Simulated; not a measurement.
**InSe: response to strain**

Aim: deform InSe (equal xx and yy strain of +1 %) and compute stress, forces and field gradients with LAPW, PAW and all-electron datasets made for the crystal.

Computed with an electronic-structure code (DFT PBEsol, scalar-relativistic, unless a step's input says otherwise).

## Step 1: The starting structure

The structure is monoclinic, space group C2/m (No. 12). The conventional cell has a = 11.736 Å, b = 4.110 Å, c = 4.610 Å, α = 90.00°, β = 110.30°, γ = 90.00°. In (site symmetry m) has 3 Se at 2.58 to 2.78 Å and 1 In at 2.74 Å as nearest neighbours. Around Se (site symmetry m) lie 3 In at 2.58 to 2.78 Å.

Coordinates:

```cif
data_structure
_symmetry_space_group_name_H-M 'C2/m'
_symmetry_Int_Tables_number 12
_cell_length_a 11.7358
_cell_length_b 4.1100
_cell_length_c 4.6100
_cell_angle_alpha 90.000
_cell_angle_beta 110.301
_cell_angle_gamma 90.000
_cell_volume 208.55
loop_
_atom_site_label
_atom_site_type_symbol
_atom_site_symmetry_multiplicity
_atom_site_Wyckoff_symbol
_atom_site_fract_x
_atom_site_fract_y
_atom_site_fract_z
_atom_site_occupancy
In1 In 4 i 0.38400 0.50000 0.00500 1
Se1 Se 4 i 0.16000 0.50000 0.64200 1
```

The file gives the conventional cell by its symmetry; the runs use the cell typed in the input.

Atoms are numbered in the order of the input: In1, In2, Se3, Se4.

## Step 2: After the deformation

Space group C2/m before, C2/m after.

## Step 3: LAPW, all electrons

File input.yaml:

```yaml
crystal:
  lattice:
    - [5.9265817034, -2.07555, 0.0]
    - [5.9265817034, 2.07555, 0.0]
    - [-1.6154098532, 0.0, 4.3236564064]
  atoms:
    - { symbol: In, position: [0.884, 0.884, 0.005] }
    - { symbol: In, position: [0.116, 0.116, 0.995] }
    - { symbol: Se, position: [0.66, 0.66, 0.642] }
    - { symbol: Se, position: [0.34, 0.34, 0.358] }
kpoints:
  mp_grid: { grid: [7, 7, 6] }
  band_path:
    path:
      - [0.0, 0.0, 0.0]
      - [-0.2849419843, 0.2849419843, 0.0]
      - [-0.7150580157, -0.2849419843, 0.0]
      - [-0.5, -0.5, 0.0]
      - [0.0, 0.0, 0.0]
      - [-0.5, -0.5, 0.5]
      - [-0.7464640071, -0.2535359929, 0.5]
      - [-0.2535359929, 0.2535359929, 0.5]
      - [0.0, 0.0, 0.5]
    npoints: 5
scf:
  occupations: { method: fermi_dirac, width: 0.02 }
hamiltonian:
  xc: pbesol
  pseudopotentials: { kind: all_electron, lapw: { basis_error: 0.0005 } }
output:
  forces: true
  stress: true
  eigenvalues: true
```

The run is started by

```console
$ dft run input.yaml --threads 1 --pin off --max-ram 6144MiB --backend cpu --events-out ev --progress --plain --runs-dir out
```

The program printed, cut to the lines that bear on the results:

```text
LAPW: plane waves up to 8.960 Å⁻¹, error target 5.0e-4 eV per atom; small_component_spin mean_spin; Se in spheres of 1.252 Å, 24 of its electrons in bands, Dirac shells []; In in spheres of 1.345 Å, 21 of its electrons in bands, Dirac shells []
[...]
Pseudopotentials: kind: all_electron
Pseudopotential: In, LAPW, valence charge 21, Koelling and Harmon's equation, gaussian nucleus
Pseudopotential: Se, LAPW, valence charge 24, Koelling and Harmon's equation, gaussian nucleus
Functional definition: PBEsol
[...]
Crystal: 4 atoms, lattice volume = 106.370 Å³
Basis set: ecut = 305.8413802605372 eV, 1287 PW (Γ), FFT grids on a1−a2, a2, a3, exchange–correlation at level 2
Bands: 54, of which v1, the nominal top of the filled ones, is band 45 counted from 1 (44 counted from 0)
Symmetry: 4 space group operations
Space group: C2/m (ITA 12), of the structure as read, at distance tolerance 4.7e-5 Å
k-points: 88 of 294
[...]
SCF iter   1: F=—  HF=-452111.001894 eV  |F-HF|=—  |Δ(HF+E_count)|=         —  Δρ=2.61e-2  dr2=1.43e0  ethr=1.58e-3  ⟨swp⟩=2.0  Hψ=29923  notcnv=0
[...]
the basis was enlarged: its passes take 762.0 KiB over the memory plan, 1 of 1 planned eigensolver slots
[...]
SCF iter   9: F=-452110.518407 eV  HF=-452110.518407 eV  |F-HF|=4.25e-9  |Δ(HF+E_count)|=   2.18e-7  Δρ=3.76e-6  dr2=2.33e-8  ethr=2.57e-10  ⟨swp⟩=3.0  Hψ=14301  notcnv=0
[...]
NSCF: frozen V_eff on 41 k-points
SCF converged after 9 iterations
Free energy (F): -452110.518407 eV
[...]
E sigma→0 (E₀):  -452110.518407 eV
Fermi energy:    10.360887 eV
[...]
--- Forces (eV/Å), atoms counted from 1 ---
  atom   1  In    -0.21998656     0.00000000     0.48122571
  atom   2  In     0.21998656    -0.00000000    -0.48122571
  atom   3  Se    -0.64835209     0.00000000     0.06720829
  atom   4  Se     0.64835209     0.00000000    -0.06720829
[...]
--- Stress (GPa, compression-positive) ---
        0.107664       0.000000       2.020194
        0.000000      -2.563158       0.000000
        2.020194       0.000000      -1.492871
  P = ⅓ Tr σ = -1.3161 GPa (-13.161 kbar)
--- Band table (eV; the first three rows and the last of 88) ---
[...]
```

Run time: 2.5 min. Hardware: 1 thread of Intel Xeon Platinum 8259CL at 2.50GHz (Skylake/Cascade Lake), shared host; peak memory 1.1 GiB.

In short: pressure -1.32 GPa; gap 0.81 eV; largest force 0.652 eV/Å.

## Step 4: PAW on the default files

File input.yaml:

```yaml
crystal:
  lattice:
    - [5.9265817034, -2.07555, 0.0]
    - [5.9265817034, 2.07555, 0.0]
    - [-1.6154098532, 0.0, 4.3236564064]
  atoms:
    - { symbol: In, position: [0.884, 0.884, 0.005] }
    - { symbol: In, position: [0.116, 0.116, 0.995] }
    - { symbol: Se, position: [0.66, 0.66, 0.642] }
    - { symbol: Se, position: [0.34, 0.34, 0.358] }
kpoints:
  mp_grid: { grid: [7, 7, 6] }
scf:
  occupations: { method: fermi_dirac, width: 0.02 }
hamiltonian:
  xc: pbesol
  pseudopotentials: { kind: paw }
output:
  forces: true
  stress: true
  eigenvalues: true
  efg: { contact_densities: true }
```

The run is started by

```console
$ dft run input.yaml --threads 1 --pin off --max-ram 6144MiB --backend cpu --events-out ev --progress --plain --runs-dir out
```

The program printed, cut to the lines that bear on the results:

```text
In: output.efg is read without spin–orbit coupling, which moves field gradients at and beside such atoms by some per cent and up to a factor of two; PAW files take it under magnetization.noncollinear and magnetization.spin_orbit
[...]
Pseudopotentials: kind: paw
Pseudopotential: In, paw, valence charge 13, recommended cutoff 420 eV (normal)
Pseudopotential: Se, paw, valence charge 16, recommended cutoff 420 eV (normal)
[... 1 set-up line as earlier in the session ...]
[...]
Crystal: 4 atoms, lattice volume = 106.370 Å³
Basis set: ecut = 420 eV, 2087 PW (Γ), exchange–correlation on 90×90×64 points (8 copies of the dense FFT grid, shifted against one another)
Bands: 35, of which v1, the nominal top of the filled ones, is band 29 counted from 1 (28 counted from 0)
[... 2 set-up lines as earlier in the session ...]
k-points: 88 of 294
[...]
--- Stress (GPa, compression-positive) ---
        0.098039       0.000000       2.021656
        0.000000      -2.573616       0.000000
        2.021656       0.000000      -1.501262
  P = ⅓ Tr σ = -1.3256 GPa (-13.256 kbar)
--- PAW observables at the nuclei: V_zz in 10²¹ V/m², potentials from the cell's mean, atoms counted from 1 ---
  atom   1  In V_zz =   -17.758471   η = 0.0443   by run symmetry: allowed
            electrostatic potential = -7936.995039 V   contact ρ = 1131375.224449 e/Å³
  atom   2  In V_zz =   -17.758471   η = 0.0443   by run symmetry: allowed
            electrostatic potential = -7936.995039 V   contact ρ = 1131375.224449 e/Å³
  atom   3  Se V_zz =    +8.098930   η = 0.3991   by run symmetry: allowed
            electrostatic potential = -4711.091683 V   contact ρ = 262403.820801 e/Å³
  atom   4  Se V_zz =    +8.098930   η = 0.3991   by run symmetry: allowed
            electrostatic potential = -4711.091683 V   contact ρ = 262403.820801 e/Å³
--- Band table (eV; the first three rows and the last of 88) ---
[...]
```

It took 22 s on 1 thread of Intel Xeon Platinum 8259CL at 2.50GHz (Skylake/Cascade Lake), shared host; peak memory 0.64 GiB.

This run gives: pressure -1.33 GPa; gap on the k mesh 0.82 eV; largest force 0.652 eV/Å; Vzz In1 -17.76 (η = 0.04), Se3 8.10 (η = 0.40) (10²¹ V/m²).

## Step 5: All-electron PAW on datasets made for the crystal

input.yaml, as its differences from that of step 4:

```diff
@@ -16,3 +16,3 @@
   xc: pbesol
-  pseudopotentials: { kind: paw }
+  pseudopotentials: { kind: all_electron, datasets: crystal }
 output:
```

The run is started by

```console
$ dft run input.yaml --threads 1 --pin off --max-ram 6144MiB --backend cpu --events-out ev --progress --plain --runs-dir out
```

The program printed:

```text
hamiltonian.pseudopotentials.datasets: crystal makes datasets for this crystal and solves the spheres of its atoms anew in each pass: cutoff 240.0 eV, the density's 960.0 eV; for an error of 0.50 meV an atom under PBE, 2.0 meV for the cell; an energy difference from a run of another recipe may be off by several times the error for the cell, under r2SCAN by more, where some 0.1 meV an atom stays at smaller errors; Se in spheres of 1.217 Å, 6 of its electrons in bands, 10 on its site; In in spheres of 1.376 Å, 13 of its electrons in bands, 8 on its site; only band paths and densities of states list, in semicore columns, the levels of the semicore shells that are solved separately: 3d of Se, 4s of In, 4p of In
In: output.efg is read without spin–orbit coupling, which moves field gradients at and beside such atoms by some per cent and up to a factor of two; PAW files take it under magnetization.noncollinear and magnetization.spin_orbit
Engine: dft
[... 1 set-up line as earlier in the session ...]
Pseudopotential: In, paw, valence charge 21, recommended cutoff 240 eV (normal), Koelling and Harmon's equation, gaussian nucleus
Pseudopotential: Se, paw, valence charge 16, recommended cutoff 240 eV (normal), Koelling and Harmon's equation, gaussian nucleus
[... 1 set-up line as earlier in the session ...]
  exchange = pbesol_x
  correlation = pbesol_c
Crystal: 4 atoms, lattice volume = 106.370 Å³
Basis set: ecut = 240 eV, 887 PW (Γ), exchange–correlation on 64×64×48 points (8 copies of the dense FFT grid, shifted against one another)
Bands: 23, of which v1, the nominal top of the filled ones, is band 19 counted from 1 (18 counted from 0)
[... 2 set-up lines as earlier in the session ...]
k-points: 88 of 294
Non-local potential: In, projectors of the file, l = 0: 1, l = 1: 1, l = 2: 2
Non-local potential: Se, projectors of the file, l = 0: 1, l = 1: 1
PAW form: soft (Blöchl's): semilocal exchange-correlation on the pseudo side does not see the compensation charge
PAW one-centre angular grid: In, 590 points (default); XC on its mesh's 1869 points in the sphere
PAW one-centre angular grid: Se, 110 points (default); XC on its mesh's 1863 points in the sphere
Initial density: superposition of atomic densities (neutral atoms: chi_scale 0, normalization atom)
Initial wavefunctions: pseudopotential atomic-orbital guess
Functional: x = pbesol(κ = 0.804, μ = 0.12345679012345678), c = pbesol(β = 0.046)
iter 1 solved again at ethr=4.45e-3 eV; its pass at ethr=1.00e-1 eV (dr2=1.69e0 eV) is discarded
SCF iter   1: F=—  HF=-452110.962253 eV  |F-HF|=—  |Δ(HF+E_count)|=         —  Δρ=2.81e-2  dr2=1.62e0  ethr=4.45e-3  ⟨swp⟩=3.2  Hψ=10029  notcnv=0
preconditioner: auto → Resta (q_TF=auto, 2.298 Å⁻¹)  ε∞=4.1  [insulator: Δε(μ)=1.081 eV  Ē_g=12.605 eV  σ=0.020 eV  W_gap=1.00  n_scr=24 (ndim 8)  ℏωp=22.2 eV  f_vac=0.000  D(μ)=0.00/eV (n_scr^D=0)  ε∞_Penn≈4.1]
SCF iter   2: F=—  HF=-452110.577769 eV  |F-HF|=—  |Δ(HF+E_count)|=   3.84e-1  Δρ=1.38e-2  dr2=2.70e-1  ethr=4.27e-3  ⟨swp⟩=3.1  Hψ=4484  notcnv=0  defer=1
iter 3 solved again at ethr=5.12e-5 eV; its pass at ethr=7.11e-4 eV (dr2=1.95e-2 eV) is discarded
SCF iter   3: F=—  HF=-452110.517959 eV  |F-HF|=—  |Δ(HF+E_count)|=   5.98e-2  Δρ=4.46e-3  dr2=1.97e-2  ethr=5.12e-5  ⟨swp⟩=2.6  Hψ=9449  notcnv=0  defer=14
SCF iter   4: F=—  HF=-452110.515938 eV  |F-HF|=—  |Δ(HF+E_count)|=   2.02e-3  Δρ=1.15e-3  dr2=1.10e-3  ethr=5.12e-5  ⟨swp⟩=3.3  Hψ=5097  notcnv=0  defer=14
SCF iter   5: F=—  HF=-452110.518952 eV  |F-HF|=—  |Δ(HF+E_count)|=   3.01e-3  Δρ=3.86e-4  dr2=1.33e-4  ethr=2.90e-6  ⟨swp⟩=3.1  Hψ=5217  notcnv=0  defer=6
SCF iter   6: F=—  HF=-452110.519047 eV  |F-HF|=—  |Δ(HF+E_count)|=   9.53e-5  Δρ=1.75e-4  dr2=2.97e-5  ethr=3.49e-7  ⟨swp⟩=2.3  Hψ=4464  notcnv=0  defer=3
SCF iter   7: F=—  HF=-452110.519064 eV  |F-HF|=—  |Δ(HF+E_count)|=   1.69e-5  Δρ=2.41e-5  dr2=9.93e-7  ethr=7.81e-8  ⟨swp⟩=3.0  Hψ=4265  notcnv=0  defer=2
SCF iter   8: F=—  HF=-452110.519065 eV  |F-HF|=—  |Δ(HF+E_count)|=   6.78e-7  Δρ=8.94e-6  dr2=1.11e-7  ethr=2.61e-9  ⟨swp⟩=3.0  Hψ=5338  notcnv=0  defer=3
SCF iter   9: F=-452110.519065 eV  HF=-452110.519065 eV  |F-HF|=1.53e-8  |Δ(HF+E_count)|=   5.49e-8  Δρ=3.79e-6  dr2=1.58e-8  ethr=2.92e-10  ⟨swp⟩=3.0  Hψ=4274  notcnv=0  defer=1
SCF 1 converged in 9 iterations: F = -452110.519064 eV  dr2 = 1.58e-8
  Residual-converged pass: ⟨swp⟩=3.0  Hψ=4895  notcnv=0  max |occ|·‖R‖ = 6.5e-6 eV (tolerance 6.7e-6 eV)  dr2=1.59e-8  dr2_onsite=1.12e-8  max |Δocc| = 1.1e-14
SCF converged after 9 iterations
Free energy (F): -452110.519064 eV
Harris-Foulkes:  -452110.519064 eV  (|F-HF|=1.53e-8)
Internal energy: -452110.519064 eV  (E = F + TS)
E sigma→0 (E₀):  -452110.519064 eV
Past the cutoff: the bands carry plane waves up to 1.75 times it, of which those up to 1.5 times it add -0.000305 eV an atom, each by itself; the spheres take 0.000478 eV an atom off the energy for waves past 1.75 times it
By the cutoff:   a pressure is off by up to 0.008 GPa (1.2 times the spheres' own share and the shells' term, over an atom's volume, and 0.004 GPa: a bound that held against runs at twice the plane waves)
Past the cutoffs: a stress includes 0.0024 GPa for waves and charges beyond them, in addition to the slope of what the spheres take
In the spheres:  the bands' charges fall short by 2.5e-7 e at most (sound up to 1e-3), those of shells solved beside the bands by 4.8e-8 e (sound up to 5e-4)
Fermi energy:    10.360912 eV
--- Per-component energies (eV) ---
  The terms above E_closure are by the made datasets' own strengths, without shells solved beside the bands.
--- Forces (eV/Å), atoms counted from 1 ---
  atom   1  In    -0.21992834     0.00000000     0.48122220
  atom   2  In     0.21992834    -0.00000000    -0.48122220
  atom   3  Se    -0.64839206     0.00000000     0.06709275
  atom   4  Se     0.64839206    -0.00000000    -0.06709275
  max |Σ_I F_I| component: 0.00e0 eV/Å
--- Stress (GPa, compression-positive) ---
        0.107136       0.000000       2.020388
        0.000000      -2.564744       0.000000
        2.020388       0.000000      -1.494305
  P = ⅓ Tr σ = -1.3173 GPa (-13.173 kbar)
  It holds what live shells' own plane waves past their cutoff add
--- PAW observables at the nuclei: V_zz in 10²¹ V/m², potentials from the cell's mean, atoms counted from 1 ---
  atom   1  In V_zz =   -17.725886   η = 0.0436   by run symmetry: allowed
            electrostatic potential = -7935.030628 V   contact ρ = 1131305.309075 e/Å³
  atom   2  In V_zz =   -17.725886   η = 0.0436   by run symmetry: allowed
            electrostatic potential = -7935.030628 V   contact ρ = 1131305.309075 e/Å³
  atom   3  Se V_zz =    +8.173560   η = 0.4010   by run symmetry: allowed
            electrostatic potential = -4709.449187 V   contact ρ = 262471.793600 e/Å³
  atom   4  Se V_zz =    +8.173560   η = 0.4010   by run symmetry: allowed
            electrostatic potential = -4709.449187 V   contact ρ = 262471.793600 e/Å³
--- Band table (eV; the first three rows and the last of 88) ---
  k-point 0: bands = ["-4.6325", "-4.5943", "-4.3066", "-4.2857", "-4.2459", "-4.2430", "-4.2220", "-4.1520", "-4.1367", "-3.9953", "-3.3905", "-1.4735", "5.3241", "5.9558", "5.9676", "7.2474", "7.7039", "8.2769", "8.8319", "12.6157"]
  k-point 1: bands = ["-4.6356", "-4.5955", "-4.3075", "-4.2795", "-4.2464", "-4.2458", "-4.2233", "-4.1462", "-4.1361", "-3.9953", "-3.2634", "-1.5961", "4.7519", "5.6059", "6.2207", "7.7338", "7.8163", "8.8947", "8.9401", "12.2996"]
  k-point 2: bands = ["-4.6394", "-4.5985", "-4.3093", "-4.2698", "-4.2524", "-4.2433", "-4.2265", "-4.1368", "-4.1352", "-3.9941", "-2.9145", "-1.9348", "4.0307", "5.0277", "6.9910", "8.1196", "8.5483", "8.9353", "9.5371", "11.4128"]
  k-point 87: bands = ["-4.6827", "-4.4308", "-4.4156", "-4.3645", "-4.2982", "-4.2214", "-4.2172", "-4.1840", "-4.0696", "-3.9741", "-2.6112", "-1.9570", "3.7681", "4.6928", "7.0145", "7.4558", "8.6433", "8.7356", "9.6973", "11.6839"]
```

Wall time 34 s (1 thread of Intel Xeon Platinum 8259CL at 2.50GHz (Skylake/Cascade Lake), shared host); peak memory 0.81 GiB.

Result: pressure -1.32 GPa; gap on the k mesh 0.82 eV; largest force 0.652 eV/Å; Vzz In1 -17.73 (η = 0.04), Se3 8.17 (η = 0.40) (10²¹ V/m²).

## Step 6: Stress and forces compared

Stress (GPa, compression positive):

```tsv
method	xx	yy	zz	yz	xz	xy
LAPW	0.11	-2.56	-1.49	0.00	2.02	0.00
PAW	0.10	-2.57	-1.50	0.00	2.02	0.00
crystal datasets	0.11	-2.56	-1.49	0.00	2.02	0.00
```

Forces (eV/Å):

```tsv
atom	LAPW x	LAPW y	LAPW z	PAW x	PAW y	PAW z	crystal datasets x	crystal datasets y	crystal datasets z
In1	-0.220	0.000	0.481	-0.221	0.000	0.482	-0.220	0.000	0.481
In2	0.220	0.000	-0.481	0.221	0.000	-0.482	0.220	0.000	-0.481
Se3	-0.648	0.000	0.067	-0.648	0.000	0.068	-0.648	0.000	0.067
Se4	0.648	0.000	-0.067	0.648	0.000	-0.068	0.648	0.000	-0.067
```

| method | pressure (GPa) | gap on the k mesh (eV) | largest force (eV/Å) | Vzz In1 (10²¹ V/m²) | Vzz Se3 (10²¹ V/m²) | SCF cycles, all passes |
| --- | --- | --- | --- | --- | --- | --- |
| LAPW | -1.32 | 0.82 | 0.652 | – | – | 9 |
| PAW | -1.33 | 0.82 | 0.652 | -17.76 | 8.10 | 7 |
| crystal datasets | -1.32 | 0.82 | 0.652 | -17.73 | 8.17 | 9 |

## Step 7: Summary of results

| quantity | value |
| --- | --- |
| pressure | LAPW -1.32, PAW -1.33, crystal datasets -1.32 GPa |
| largest shear or deviatoric stress (LAPW) | 2.02 GPa |

In words: The largest part of the stress beyond the pressure is 2.02 GPa in size, in the xz component; the atoms are carried along and not relaxed. No run of the undeformed cell stands beside it, so the pressure holds what the given cell had before the change. PAW: stress within 0.01 GPa of LAPW, forces within 1 meV/Å. Crystal datasets: stress within 0.01 GPa of LAPW, forces within 1 meV/Å.
